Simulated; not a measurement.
# Li3MnP2: one candidate structure, part 3 of 4

Where does Li3MnP2 go from the start given, structure listed in a database for this formula (P-4m2, No. 115)?

DFT PBE, scalar-relativistic, plane waves, PAW. Earlier steps stand in the parts before.

### 4 Full relaxation

Contents of input.yaml:

```yaml
crystal:
  lattice:
    - [4.0403965892, 0.0, 0.0]
    - [0.0, 4.0403965892, 0.0]
    - [0.0, 0.0, 5.8346648336]
  atoms:
    - { symbol: Li, position: [0.0, 0.0, 0.0] }
    - { symbol: Li, position: [0.5, 0.5, 0.0] }
    - { symbol: Li, position: [0.5, 0.5, 0.5] }
    - { symbol: Mn, position: [0.0, 0.0, 0.5], spin: 3.79 }
    - { symbol: P, position: [0.0, 0.5, 0.272801298] }
    - { symbol: P, position: [0.5, 0.0, 0.727198702] }
basis:
  ecutwfc: 420
kpoints:
  mp_grid: { grid: [10, 10, 6] }
hamiltonian:
  xc: pbe
scf:
  occupations: { method: gaussian, width: 0.1 }
output:
  forces: true
  stress: true
  eigenvalues: true
  populations: true
magnetization:
  spin_polarized: true
relax:
  adjacent_minimum: "off"
  f_tol: 0.01
  max_steps: 80
  cell: { stress_tol: 0.05 }
```

Started as:

```sh
$ dft run input.yaml --threads 1 --pin off --max-ram 2560MiB --backend cpu --events-out ev --progress --plain --runs-dir out
```

Log:

```text
Warning: RAYON_NUM_THREADS=1 ignored (pool sized by the plan → 1); use --threads N
Engine: dft, aarch64-unknown-linux-gnu
Pseudopotentials: kind: paw
Pseudopotential: Li, paw, valence charge 3, recommended cutoff 420 eV (normal), Li.paw
Pseudopotential: Mn, paw, valence charge 15, recommended cutoff 420 eV (normal), Mn.paw
Pseudopotential: P, paw, valence charge 5, recommended cutoff 420 eV (normal), P.paw
Functional definition: PBE
  parameter kappa = 0.804
  parameter beta = 0.06672455060314922
  exchange = pbe_x(kappa = kappa, mu = beta*pi^2/3)
  correlation = pbe_c(beta = beta)
Crystal: 6 atoms, lattice volume = 95.250 Å³
Basis set: ecut = 420 eV, 1875 PW (Γ), exchange–correlation on 60×60×80 points (8 copies of the dense FFT grid, shifted against one another)
Bands: 25, of which v1, the nominal top of the filled ones, is band 17 counted from 1 (16 counted from 0)
Symmetry: 8 space group operations
Space group: P-4m2 (ITA 115), of the structure as read, at distance tolerance 4.6e-5 Å
Magnetic group: BNS 115.283 (UNI 943), of the structure as read, at distance tolerance 4.6e-5 Å
k-points: 84 of 600 (time reversal used)
Non-local potential: Li, projectors of the file, l = 0: 3, l = 1: 2, l = 2: 1
Non-local potential: Mn, projectors of the file, l = 0: 3, l = 1: 2, l = 2: 3, l = 3: 1
Non-local potential: P, projectors of the file, l = 0: 2, l = 1: 2, l = 2: 2
PAW form: soft (Blöchl's): semilocal exchange-correlation on the pseudo side does not see the compensation charge
PAW one-centre angular grid: Li, 110 points (default); XC on 64 Gauss nodes
PAW one-centre angular grid: Mn, 590 points (default); XC on 64 Gauss nodes
PAW one-centre angular grid: P, 110 points (default); XC on 64 Gauss nodes
Initial density: superposition of atomic densities (chi_scale 0.1, normalization cell, long waves kept (reshape's long-wave potential 0.00 eV rms))
Starting moments: Σ|m| = 3.79 μB on 1 of 6 sites
Initial wavefunctions: pseudopotential atomic-orbital guess
Functional: x = pbe(κ = 0.804, μ = 0.2195149727645171), c = pbe(β = 0.06672455060314922)
iter 1 solved again at ethr=2.51e-3 eV; its pass at ethr=3.10e-3 eV (dr2=8.54e-1 eV) is discarded
SCF iter   1: F=—  HF=-6027.186576 eV  |F-HF|=—  |Δ(HF+E_count)|=         —  Δρ=2.31e-2 (↑2.31e-2 ↓1.33e-2)  dr2=8.57e-1  dr2_m=1.11e-1  M=3.991 μB ∫|m|=4.158 μB  β_m=0.30  ethr=2.51e-3  ⟨swp⟩=1.1  Hψ=25617  notcnv=0
Mixer restart at iter 1: flushing history
preconditioner: auto → Kerker (q_TF=auto, 2.298 Å⁻¹)  [metal: Δε(μ)=0.006 eV  Ē_g=7.575 eV  σ=0.100 eV  W_gap=0.03  n_scr=20 (ndim 8)  ℏωp=17.0 eV  f_vac=0.000  D(μ)=1.42/eV (n_scr^D=6)]
spin=Collinear: Kerker preconditioning applied to the charge; magnetization (m = ρ↑ − ρ↓) channel mixes plain (no charge-response kernel on spin).
SCF iter   2: F=—  HF=-6027.301072 eV  |F-HF|=—  |Δ(HF+E_count)|=   1.14e-1  Δρ=1.37e-2 (↑1.37e-2 ↓1.04e-2)  dr2=4.93e-1  dr2_m=3.84e-2  M=3.988 μB ∫|m|=4.175 μB  β_m=0.58  ethr=2.51e-3  ⟨swp⟩=2.2  Hψ=5549  notcnv=0
SCF iter   3: F=—  HF=-6027.457880 eV  |F-HF|=—  |Δ(HF+E_count)|=   1.57e-1  Δρ=5.06e-3 (↑4.82e-3 ↓5.06e-3)  dr2=1.56e-1  dr2_m=8.15e-4  M=3.980 μB ∫|m|=4.225 μB  β_m=0.64  ethr=1.45e-3  ⟨swp⟩=2.9  Hψ=7672  notcnv=0  defer=75
SCF iter   4: F=—  HF=-6027.471427 eV  |F-HF|=—  |Δ(HF+E_count)|=         —  Δρ=4.59e-3 (↑4.59e-3 ↓2.21e-3)  dr2=2.42e-2  dr2_m=6.58e-3  M=3.970 μB ∫|m|=4.233 μB  β_m=0.64  ethr=4.57e-4  ⟨swp⟩=2.5  Hψ=7510  notcnv=0  defer=232
Mixer restart at iter 4: flushing history
SCF iter   5: F=—  HF=-6027.472515 eV  |F-HF|=—  |Δ(HF+E_count)|=   1.09e-3  Δρ=1.28e-3 (↑9.98e-4 ↓1.28e-3)  dr2=1.18e-2  dr2_m=1.56e-4  M=3.976 μB ∫|m|=4.240 μB  β_m=0.73  ethr=7.11e-5  ⟨swp⟩=2.5  Hψ=7638  notcnv=0  defer=323
SCF iter   6: F=—  HF=-6027.473700 eV  |F-HF|=—  |Δ(HF+E_count)|=   1.18e-3  Δρ=1.94e-3 (↑1.94e-3 ↓1.07e-3)  dr2=7.96e-3  dr2_m=2.22e-4  M=3.978 μB ∫|m|=4.245 μB  β_m=0.67  ethr=3.48e-5  ⟨swp⟩=2.2  Hψ=6287  notcnv=0  defer=279
SCF iter   7: F=—  HF=-6027.474803 eV  |F-HF|=—  |Δ(HF+E_count)|=   1.10e-3  Δρ=5.68e-4 (↑5.68e-4 ↓5.25e-4)  dr2=8.87e-4  dr2_m=1.59e-4  M=3.981 μB ∫|m|=4.250 μB  β_m=0.84  ethr=2.34e-5  ⟨swp⟩=2.1  Hψ=6919  notcnv=0  defer=339
SCF iter   8: F=—  HF=-6027.475230 eV  |F-HF|=—  |Δ(HF+E_count)|=   4.27e-4  Δρ=2.73e-4 (↑2.73e-4 ↓2.55e-4)  dr2=2.55e-4  dr2_m=5.40e-7  M=3.981 μB ∫|m|=4.252 μB  β_m=0.92  ethr=2.61e-6  ⟨swp⟩=2.0  Hψ=5790  notcnv=0  defer=346
SCF iter   9: F=—  HF=-6027.475290 eV  |F-HF|=—  |Δ(HF+E_count)|=   5.97e-5  Δρ=3.01e-5 (↑2.55e-5 ↓3.01e-5)  dr2=3.31e-6  dr2_m=2.22e-8  M=3.981 μB ∫|m|=4.252 μB  β_m=0.95  ethr=7.51e-7  ⟨swp⟩=2.1  Hψ=5569  notcnv=0  defer=343
SCF iter  10: F=—  HF=-6027.475297 eV  |F-HF|=—  |Δ(HF+E_count)|=   7.86e-6  Δρ=1.14e-5 (↑1.14e-5 ↓7.64e-6)  dr2=3.56e-7  dr2_m=5.56e-9  M=3.981 μB ∫|m|=4.252 μB  β_m=0.98  ethr=9.73e-9  ⟨swp⟩=2.3  Hψ=7101  notcnv=0  defer=343
SCF iter  11: F=—  HF=-6027.475298 eV  |F-HF|=—  |Δ(HF+E_count)|=   6.05e-8  Δρ=1.55e-6 (↑1.30e-6 ↓1.55e-6)  dr2=8.74e-9  dr2_m=5.66e-10  M=3.981 μB ∫|m|=4.252 μB  β_m=0.99  ethr=1.05e-9  ⟨swp⟩=2.0  Hψ=5454  notcnv=0  defer=343
iter 12 did not close the SCF: its close was put off until two iterations running show no level that it waits for move by more than its bar (scf_convergence_deferred on its scf_iter line)
SCF iter  12: F=-6027.475298 eV  HF=-6027.475298 eV  |F-HF|=8.27e-9  |Δ(HF+E_count)|=   1.92e-9  Δρ=1.48e-6 (↑1.08e-6 ↓1.48e-6)  dr2=9.07e-9  dr2_m=5.19e-11  M=3.981 μB ∫|m|=4.252 μB  β_m=0.99  ethr=2.57e-11  ⟨swp⟩=7.6  Hψ=21490  notcnv=0
iter 13 did not close the SCF: its close was put off until two iterations running show no level that it waits for move by more than its bar (scf_convergence_deferred on its scf_iter line)
SCF iter  13: F=-6027.475298 eV  HF=-6027.475298 eV  |F-HF|=4.91e-11  |Δ(HF+E_count)|=  9.02e-10  Δρ=1.69e-7 (↑1.69e-7 ↓1.23e-7)  dr2=8.40e-11  dr2_m=7.74e-13  M=3.981 μB ∫|m|=4.252 μB  β_m=1.00  ethr=2.57e-11  ⟨swp⟩=1.5  Hψ=10382  notcnv=0
SCF iter  14: F=-6027.475298 eV  HF=-6027.475298 eV  |F-HF|=7.73e-11  |Δ(HF+E_count)|=  9.09e-13  Δρ=1.63e-7 (↑9.56e-8 ↓1.63e-7)  dr2=9.03e-11  dr2_m=1.14e-12  M=3.981 μB ∫|m|=4.252 μB  ethr=1.00e-12  ⟨swp⟩=1.0  Hψ=9731  notcnv=0
SCF 1 converged in 14 iterations: F = -6027.475298 eV  dr2 = 9.03e-11
relax step   1: F+E_penalty+E_count = -6027.47529752 eV  Δ(F+E_penalty+E_count) = +0.000e0 eV  max|allowed force component| = 4.059e-2 eV/Å  Δτ_max = 0.0000 Å  P = +0.359 GPa  Ω = 95.250 Å³  (14 SCF iters, dr2 threshold 1.00e-7 eV, accepted)
Crystal: 6 atoms, lattice volume = 95.562 Å³
Initial density: handed on by an earlier stage of this run
Starting moments: Σ|m| = 3.79 μB on 1 of 6 sites; this step starts from the density that it was given
Initial wavefunctions: those handed on with the density
iter 1 solved again at ethr=1.07e-6 eV; its pass at ethr=3.10e-3 eV (dr2=3.64e-4 eV) is discarded
SCF iter   1: F=—  HF=-6027.478513 eV  |F-HF|=—  |Δ(HF+E_count)|=         —  Δρ=6.51e-4 (↑6.51e-4 ↓3.97e-4)  dr2=3.36e-4  dr2_m=1.42e-4  M=3.983 μB ∫|m|=4.258 μB  β_m=0.65  ethr=1.07e-6  ⟨swp⟩=2.3  Hψ=25999  notcnv=0
preconditioner: auto → Kerker (q_TF=auto, 1.998 Å⁻¹)  [metal: Δε(μ)=0.019 eV  Ē_g=7.583 eV  σ=0.100 eV  W_gap=0.11  n_scr=14 (ndim 8)  ℏωp=17.0 eV  f_vac=0.000  D(μ)=1.38/eV (n_scr^D=6)]
spin=Collinear: Kerker preconditioning applied to the charge; magnetization (m = ρ↑ − ρ↓) channel mixes plain (no charge-response kernel on spin).
SCF iter   2: F=—  HF=-6027.478509 eV  |F-HF|=—  |Δ(HF+E_count)|=   4.04e-6  Δρ=2.02e-4 (↑1.96e-4 ↓2.02e-4)  dr2=7.29e-5  dr2_m=1.12e-5  M=3.983 μB ∫|m|=4.258 μB  β_m=0.52  ethr=9.89e-7  ⟨swp⟩=2.0  Hψ=6159  notcnv=0
SCF iter   3: F=—  HF=-6027.478559 eV  |F-HF|=—  |Δ(HF+E_count)|=   5.02e-5  Δρ=1.29e-4 (↑1.25e-4 ↓1.29e-4)  dr2=1.80e-5  dr2_m=9.65e-6  M=3.984 μB ∫|m|=4.258 μB  β_m=0.67  ethr=2.15e-7  ⟨swp⟩=2.0  Hψ=6633  notcnv=0
SCF iter   4: F=—  HF=-6027.478595 eV  |F-HF|=—  |Δ(HF+E_count)|=   3.62e-5  Δρ=6.27e-5 (↑1.88e-5 ↓6.27e-5)  dr2=9.28e-6  dr2_m=9.04e-7  M=3.984 μB ∫|m|=4.259 μB  β_m=0.83  ethr=5.28e-8  ⟨swp⟩=2.0  Hψ=5881  notcnv=0
SCF iter   5: F=—  HF=-6027.478601 eV  |F-HF|=—  |Δ(HF+E_count)|=   5.48e-6  Δρ=4.34e-5 (↑4.34e-5 ↓1.27e-5)  dr2=1.33e-6  dr2_m=3.70e-7  M=3.984 μB ∫|m|=4.260 μB  β_m=0.92  ethr=2.73e-8  ⟨swp⟩=2.0  Hψ=6991  notcnv=0
SCF iter   6: F=—  HF=-6027.478601 eV  |F-HF|=—  |Δ(HF+E_count)|=   9.01e-7  Δρ=1.05e-5 (↑1.05e-5 ↓5.85e-6)  dr2=2.01e-7  dr2_m=5.85e-9  M=3.984 μB ∫|m|=4.260 μB  β_m=0.96  ethr=3.91e-9  ⟨swp⟩=2.0  Hψ=6956  notcnv=0
SCF iter   7: F=-6027.478602 eV  HF=-6027.478602 eV  |F-HF|=1.02e-7  |Δ(HF+E_count)|=   2.33e-7  Δρ=6.32e-6 (↑3.27e-6 ↓6.32e-6)  dr2=1.15e-7  dr2_m=2.21e-9  M=3.984 μB ∫|m|=4.260 μB  ethr=5.92e-10  ⟨swp⟩=4.6  Hψ=21229  notcnv=0
SCF 2 converged in 7 iterations: F = -6027.478602 eV  dr2 = 1.15e-7
relax step   2: F+E_penalty+E_count = -6027.47860159 eV  Δ(F+E_penalty+E_count) = -3.304e-3 eV  max|allowed force component| = 8.258e-3 eV/Å  Δτ_max = 0.0015 Å  P = +0.143 GPa  Ω = 95.562 Å³  energy of the carried Pulay correction = -3.545e-5 eV  (7 SCF iters, dr2 threshold 6.00e-7 eV, accepted)
Crystal: 6 atoms, lattice volume = 95.784 Å³
iter 1 solved again at ethr=5.37e-8 eV; its pass at ethr=3.10e-3 eV (dr2=1.83e-5 eV) is discarded
SCF iter   1: F=—  HF=-6027.478690 eV  |F-HF|=—  |Δ(HF+E_count)|=         —  Δρ=1.84e-4 (↑1.84e-4 ↓7.83e-5)  dr2=1.55e-5  dr2_m=1.41e-5  M=3.986 μB ∫|m|=4.263 μB  β_m=0.65  ethr=5.37e-8  ⟨swp⟩=2.8  Hψ=21775  notcnv=0
preconditioner: auto → Kerker (q_TF=auto, 1.998 Å⁻¹)  [metal: Δε(μ)=0.021 eV  Ē_g=7.576 eV  σ=0.100 eV  W_gap=0.12  n_scr=14 (ndim 8)  ℏωp=17.0 eV  f_vac=0.000  D(μ)=1.37/eV (n_scr^D=6)]
spin=Collinear: Kerker preconditioning applied to the charge; magnetization (m = ρ↑ − ρ↓) channel mixes plain (no charge-response kernel on spin).
SCF iter   2: F=—  HF=-6027.478680 eV  |F-HF|=—  |Δ(HF+E_count)|=   9.71e-6  Δρ=5.15e-5 (↑2.68e-5 ↓5.15e-5)  dr2=3.34e-6  dr2_m=4.41e-7  M=3.986 μB ∫|m|=4.263 μB  β_m=0.48  ethr=4.56e-8  ⟨swp⟩=2.0  Hψ=6872  notcnv=0
SCF iter   3: F=—  HF=-6027.478683 eV  |F-HF|=—  |Δ(HF+E_count)|=   3.31e-6  Δρ=3.82e-5 (↑3.23e-5 ↓3.82e-5)  dr2=7.03e-7  dr2_m=1.00e-6  M=3.986 μB ∫|m|=4.263 μB  β_m=0.71  ethr=9.81e-9  ⟨swp⟩=2.0  Hψ=6856  notcnv=0
SCF iter   4: F=—  HF=-6027.478687 eV  |F-HF|=—  |Δ(HF+E_count)|=   3.55e-6  Δρ=2.68e-5 (↑7.65e-6 ↓2.68e-5)  dr2=8.86e-7  dr2_m=2.26e-7  M=3.986 μB ∫|m|=4.263 μB  β_m=0.85  ethr=2.07e-9  ⟨swp⟩=2.0  Hψ=5421  notcnv=0
SCF iter   5: F=—  HF=-6027.478688 eV  |F-HF|=—  |Δ(HF+E_count)|=   1.46e-6  Δρ=1.71e-5 (↑1.71e-5 ↓3.00e-6)  dr2=2.58e-7  dr2_m=5.23e-8  M=3.986 μB ∫|m|=4.263 μB  β_m=0.88  ethr=2.07e-9  ⟨swp⟩=2.3  Hψ=7192  notcnv=0
SCF iter   6: F=—  HF=-6027.478688 eV  |F-HF|=—  |Δ(HF+E_count)|=   2.02e-8  Δρ=6.35e-6 (↑6.35e-6 ↓1.65e-6)  dr2=5.05e-8  dr2_m=5.53e-9  M=3.986 μB ∫|m|=4.263 μB  β_m=0.94  ethr=7.57e-10  ⟨swp⟩=1.9  Hψ=5408  notcnv=0
SCF iter   7: F=-6027.478688 eV  HF=-6027.478688 eV  |F-HF|=1.54e-8  |Δ(HF+E_count)|=   7.20e-9  Δρ=2.09e-6 (↑1.75e-6 ↓2.09e-6)  dr2=1.74e-8  dr2_m=5.82e-11  M=3.986 μB ∫|m|=4.263 μB  ethr=1.48e-10  ⟨swp⟩=4.1  Hψ=20672  notcnv=0
SCF 3 converged in 7 iterations: F = -6027.478688 eV  dr2 = 1.74e-8
relax step   3: F+E_penalty+E_count = -6027.47868823 eV  Δ(F+E_penalty+E_count) = -8.664e-5 eV  max|allowed force component| = 5.337e-3 eV/Å  Δτ_max = 0.0004 Å  P = +0.026 GPa  Ω = 95.784 Å³  energy of the carried Pulay correction = -6.056e-5 eV  (7 SCF iters, dr2 threshold 5.17e-8 eV, accepted)
Initial wavefunctions: pseudopotential atomic-orbital guess (no wavefunctions were taken with the density)
iter 1 solved again at ethr=1.85e-7 eV; its pass at ethr=3.10e-3 eV (dr2=6.29e-5 eV) is discarded
SCF iter   1: F=—  HF=-6027.478746 eV  |F-HF|=—  |Δ(HF+E_count)|=         —  Δρ=9.74e-6 (↑8.57e-6 ↓9.74e-6)  dr2=2.65e-8  dr2_m=7.64e-9  M=3.986 μB ∫|m|=4.263 μB  β_m=0.65  ethr=1.85e-7  ⟨swp⟩=4.1  Hψ=32430  notcnv=0
eigensolver tolerance schedule: the retry pair's looser diagonalisation over-reported the residual by 2371.06 of it (diagonalisation noise at 0.16 of the residual, at the tolerance the schedule requests for it); recorded, not acted on — ethr = c·dr2/N_el stays at c = 1.0e-1
spin=Collinear: Kerker preconditioning applied to the charge; magnetization (m = ρ↑ − ρ↓) channel mixes plain (no charge-response kernel on spin).
SCF iter   2: F=—  HF=-6027.478751 eV  |F-HF|=—  |Δ(HF+E_count)|=   4.60e-6  Δρ=3.46e-6 (↑3.04e-6 ↓3.46e-6)  dr2=2.02e-9  dr2_m=7.23e-10  M=3.986 μB ∫|m|=4.263 μB  β_m=0.58  ethr=7.80e-11  ⟨swp⟩=2.9  Hψ=7913  notcnv=0
SCF iter   3: F=—  HF=-6027.478751 eV  |F-HF|=—  |Δ(HF+E_count)|=   4.24e-7  Δρ=9.91e-7 (↑9.91e-7 ↓8.41e-7)  dr2=3.57e-10  dr2_m=1.96e-10  M=3.986 μB ∫|m|=4.263 μB  β_m=0.55  ethr=5.94e-12  ⟨swp⟩=2.0  Hψ=7097  notcnv=0
SCF iter   4: F=—  HF=-6027.478751 eV  |F-HF|=—  |Δ(HF+E_count)|=   2.52e-8  Δρ=3.79e-7 (↑1.81e-7 ↓3.79e-7)  dr2=1.74e-10  dr2_m=2.36e-11  M=3.986 μB ∫|m|=4.263 μB  β_m=0.78  ethr=1.05e-12  ⟨swp⟩=2.0  Hψ=6380  notcnv=0
SCF iter   5: F=—  HF=-6027.478751 eV  |F-HF|=—  |Δ(HF+E_count)|=   1.34e-9  Δρ=3.15e-7 (↑9.64e-8 ↓3.15e-7)  dr2=1.57e-10  dr2_m=3.12e-11  M=3.986 μB ∫|m|=4.263 μB  β_m=0.89  ethr=1.00e-12  ⟨swp⟩=2.0  Hψ=5492  notcnv=0
SCF iter   6: F=—  HF=-6027.478751 eV  |F-HF|=—  |Δ(HF+E_count)|=  2.86e-10  Δρ=1.64e-7 (↑1.64e-7 ↓1.42e-7)  dr2=2.96e-11  dr2_m=1.76e-11  M=3.986 μB ∫|m|=4.263 μB  β_m=0.94  ethr=1.00e-12  ⟨swp⟩=2.1  Hψ=5640  notcnv=0
SCF iter   7: F=-6027.478751 eV  HF=-6027.478751 eV  |F-HF|=4.37e-11  |Δ(HF+E_count)|=  1.82e-11  Δρ=1.22e-7 (↑8.64e-8 ↓1.22e-7)  dr2=4.91e-11  dr2_m=3.61e-13  M=3.986 μB ∫|m|=4.263 μB  ethr=1.00e-12  ⟨swp⟩=4.8  Hψ=18560  notcnv=0
SCF 4 converged in 7 iterations: F = -6027.478751 eV  dr2 = 4.91e-11
relax step   4: F+E_penalty+E_count = -6027.47875111 eV  Δ(F+E_penalty+E_count) = -6.287e-5 eV  max|allowed force component| = 5.336e-3 eV/Å  Δτ_max = 0.0000 Å  P = +0.027 GPa  Ω = 95.784 Å³  stress off target by 3.25e-2 GPa  SCF on the basis re-selected at this cell (its energy is not comparable with the rows above)  (7 SCF iters)
basis re-selected at this cell: Δ(F+E_penalty+E_count) = -6.287e-5 eV, ΔP = +0.001 GPa vs the last step (what re-selecting the basis moved, of the pressure what is left beyond the Pulay correction that the steps carried, after the strain that the cell walked since its last selection, with what the two solves' SCF thresholds leave and, on support functions, any second-order correction that the steps lacked; it is no measure of the basis error at this ecutwfc). This SCF's stress stands 3.25e-2 GPa from its target on what of the cell is left free (relax.cell.stress_tol is 5.00e-2 GPa) and its largest allowed force component is 5.34e-3 eV/Å (relax.f_tol is 1.00e-2 eV/Å): within both
SCF converged after 7 iterations
Magnetization: 3.9860 μB (18.9930 up, 15.0070 down)
Absolute magnetization: 4.2641 μB (∫|ρ↑−ρ↓|, with the PAW one-centre terms)
Spin contamination: 0.1931 ħ² per cell (⟨S²⟩ above its minimum at these occupations)
Per-site moments (μB) at R_I (Å): [(0.01358132935348464, 1.0618990963130892), (0.0355237838233266, 1.0618990963130892), (0.002445539232103156, 0.9993437224774021), (3.4765176804715274, 0.9993437224774021), (-0.029524551115104523, 0.9993437224774023), (-0.029524551115104845, 0.9993437224774021)]
Free energy (F): -6027.478751 eV
Harris-Foulkes:  -6027.478751 eV  (|F-HF|=4.37e-11)
Internal energy: -6027.471913 eV  (E = F + TS)
E sigma→0 (E₀):  -6027.475332 eV
Entropy (-TS):   -0.006838 eV (-1.140 meV/atom)
Fermi energy:    5.595157 eV
--- Per-component energies (eV) ---
  E_band       = -609.074967
  E_kinetic    = 507.948013
  E_local      = -3543.573848  (includes V_loc(G=0)·N_el)
  E_nonlocal   = 215.075216
  E_hartree    = 1437.431925
  E_xc         = -268.340270
  E_vxc        = -307.726060  (∫ρ·V_xc dr)
  E_paw        = -2504.645298  (= ΣΔE_a)
  E_vpaw       = -355.661712  (= ΣTr[D̂ρ^β])
  E_aug_tail   = 0.000048  (compensation charges beyond the density's cutoff)
  E_ewald      = -1871.367699
  E_smearing   = -0.006838  (= −TS)
  E_closure    = 0.000000  (closes the sum)
  Σ components = -6027.478751   (vs F -6027.478751, Δ=0.00e0)
--- Forces (eV/Å), atoms counted from 1 ---
  atom   1  Li     0.00000000    -0.00000000     0.00000000
  atom   2  Li    -0.00000000     0.00000000    -0.00000000
  atom   3  Li     0.00000000    -0.00000000    -0.00000000
  atom   4  Mn    -0.00000000     0.00000000     0.00000000
  atom   5  P      0.00000000    -0.00000000    -0.00533550
  atom   6  P      0.00000000    -0.00000000     0.00533550
  max |Σ_I F_I| component: 1.09e-16 eV/Å
--- Stress (GPa, compression-positive) ---
        0.024068      -0.000000      -0.000000
       -0.000000       0.024068       0.000000
       -0.000000       0.000000       0.032541
  P = ⅓ Tr σ = 0.0269 GPa (0.269 kbar)
--- Band table (eV; the first three rows and the last of 168) ---
  k-point 0 ↑: bands = ["-75.7833", "-44.5977", "-44.4789", "-44.4789", "-40.2002", "-39.9442", "-39.3199", "-5.0341", "-3.8319", "1.4647", "2.0508", "2.0508", "2.2467", "3.0153", "3.5947", "3.6951", "3.6951", "6.6966", "6.7425", "6.7425", "7.8568", "8.6673", "9.9234", "9.9311", "9.9311"]
  k-point 1 ↑: bands = ["-75.7833", "-44.5977", "-44.4789", "-44.4789", "-40.2002", "-39.9442", "-39.3200", "-4.9879", "-3.9051", "1.5109", "2.0317", "2.0317", "2.1991", "3.0155", "3.7020", "3.7822", "3.7822", "6.3663", "6.5159", "6.5159", "8.0116", "9.0870", "9.9588", "10.2807", "10.2807"]
  k-point 2 ↑: bands = ["-75.7833", "-44.5977", "-44.4789", "-44.4789", "-40.2002", "-39.9442", "-39.3200", "-4.8730", "-4.0725", "1.6230", "1.9962", "1.9962", "2.0899", "3.0161", "3.9298", "3.9802", "3.9802", "5.8635", "6.0959", "6.0959", "8.5094", "9.5995", "9.9685", "10.3574", "11.1019"]
  k-point 83 ↓: bands = ["-71.8726", "-40.7157", "-40.6703", "-40.6703", "-40.1889", "-39.9171", "-39.3230", "-3.7791", "-3.7791", "1.7671", "2.5400", "2.8479", "3.1014", "3.1014", "3.4227", "6.0237", "6.0237", "6.3894", "6.4625", "7.2436", "10.4581", "10.4581", "12.2247", "12.2247", "12.6013"]
--- Relaxed structure (3 steps of the walk, 3 accepted, 1 SCFs on fresh bases) ---
  F+E_penalty+E_count = -6027.47875111 eV   max|allowed force component| = 5.336e-3 eV/Å   (the final SCF, on the basis selected at the relaxed cell)
  cell:  # Å, volume = 95.7840 Å³
    - [4.067722584025981, -1.1368183647237506e-33, 3.1564330078843894e-18]
    - [-1.1368183647237506e-33, 4.067722584025981, 2.5558445670604227e-33]
    - [4.558148752017395e-18, 3.6908496694201356e-33, 5.788823166382769]
  atoms:
    - { symbol: Li, position: [1.4012068965757832e-33, -5.95835675368866e-34, -9.902522249245977e-35] }
    - { symbol: Li, position: [0.5, 0.5, 0.0] }
    - { symbol: Li, position: [0.5, 0.5, 0.5] }
    - { symbol: Mn, position: [-1.4444474582904269e-33, 3.098345511918104e-34, 0.5] }
    - { symbol: P, position: [7.532366045364693e-21, 0.5, 0.27261337096541405] }
    - { symbol: P, position: [0.5, -1.6683398910328258e-34, 0.727386629034586] }
--- Löwdin populations: 6 sites ---
  site symbol       q [e]    m [muB]
     0     Li      2.3958     0.0190
     1     Li      2.3915     0.0244
     2     Li      2.4083     0.0092
     3     Mn     14.1546     3.8246
     4      P      6.1240    -0.0013
     5      P      6.1240    -0.0013
  spilling = 0.011820 (of n_electrons = 34.000000)
```

Run time: 3.4 min. Hardware: 1 thread of Arm Neoverse V2, shared host; peak memory 0.58 GiB.

The steps of the relaxation:

```
step  E - E(step 1) (eV/cell)  largest force component (eV/Å)  pressure (GPa)  volume (Å³)
   1                   0.0000                          0.0406            0.36        95.25
   2                  -0.0033                          0.0083            0.14        95.56
   3                  -0.0034                          0.0053            0.03        95.78
   4                  -0.0035                          0.0053            0.03        95.78
```

Step 1 is the start. Step 4 repeats the geometry before it on a plane-wave basis chosen anew for that cell, so its energy need not be comparable with the rows above.

|  | before | after | change |
| --- | --- | --- | --- |
| a (Å) | 4.040 | 4.068 | +0.7 % |
| b (Å) | 4.040 | 4.068 | +0.7 % |
| c (Å) | 5.835 | 5.789 | -0.8 % |
| volume (Å³/atom) | 15.87 | 15.96 | +0.6 % |
| shortest distance (Å) | 2.416 | 2.423 | +0.3 % |
| space group (0.01 Å) | P-4m2 | P-4m2 | same |

Forces and stress were held to the start's 8 operations: a distortion of lower symmetry was not tested.

Per atom:

```csv
atom,moment in the atom's sphere (μB),Löwdin electrons
Li1,0.01,2.40
Li2,0.04,2.39
Li3,0.00,2.41
Mn4,3.48,14.15
P5,-0.03,6.12
P6,-0.03,6.12
```

The Löwdin counts miss 0.40 of the 34 electrons, which the atomic orbitals do not span, so they are no charges.

[end of part 3 of 4]
